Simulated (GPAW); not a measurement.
A run of GPAW 26.7.0 is set up as follows.

The input run.py:

```python
from ase import Atoms
from ase.dft.bandgap import bandgap
from ase.io import write
from ase.units import GPa
from gpaw import GPAW, PW, setup_paths

setup_paths.insert(0, '.')

atoms = Atoms(['Pd', 'Mo'],
              cell=[[2.7938960766, 0.0, 0.0],
                    [-1.3969480383, 2.4195849779, 0.0],
                    [0.0, 0.0, 4.566371]],
              scaled_positions=[[0.324487, 0.664431, -0.0068],
                                [0.661932, 0.329306, 0.502667]],
              pbc=True)

calc = GPAW(mode=PW(600),
            xc='PBEsol',
            kpts={'size': (11, 11, 6), 'gamma': True},
            occupations={'name': 'fermi-dirac', 'width': 0.05},
            nbands=28,
            convergence={'density': 1e-05, 'energy': 1e-05},
            maxiter=150,
            txt='gpaw.txt')
atoms.calc = calc
energy = atoms.get_potential_energy()
forces = atoms.get_forces()
stress = atoms.get_stress()
calc.write('gs.gpw')
write('result.traj', atoms)
print(f'Energy: {energy:.6f} eV')
print('Forces (eV/A):')
print(forces.round(4))
print('Stress (GPa):', (stress / GPa).round(3))
print('Fermi level:', round(calc.get_fermi_level(), 4), 'eV')
print(f'Gap: {bandgap(calc)[0]:.4f} eV, direct: {bandgap(calc, direct=True)[0]:.4f} eV')
```

Potentials or basis: PAW data sets generated in the run's folder for this functional, pw.

Run with:

```bash
$ gpaw-setup -f PBEsol Mo Pd
$ OMP_NUM_THREADS=1 python run.py
```

**Question.** What does it give for the largest force?

**Answer.** 0.318 eV/Å.

**Question.** What does it give for the pressure?

**Answer.** -10.3 GPa.

**Question.** Predict the band gap on the k mesh.

**Answer.** None (metal or under the smearing width).

Stress tensor (GPa, compression positive):
```
-10.39   0.19   0.05
  0.19 -10.28  -0.02
  0.05  -0.02 -10.15
```

Cost: the PBEsol single point behind this (2 atoms in its input) took 2.8 min of wall time on one thread of Arm Neoverse V2. The host was shared, so the time is rough.
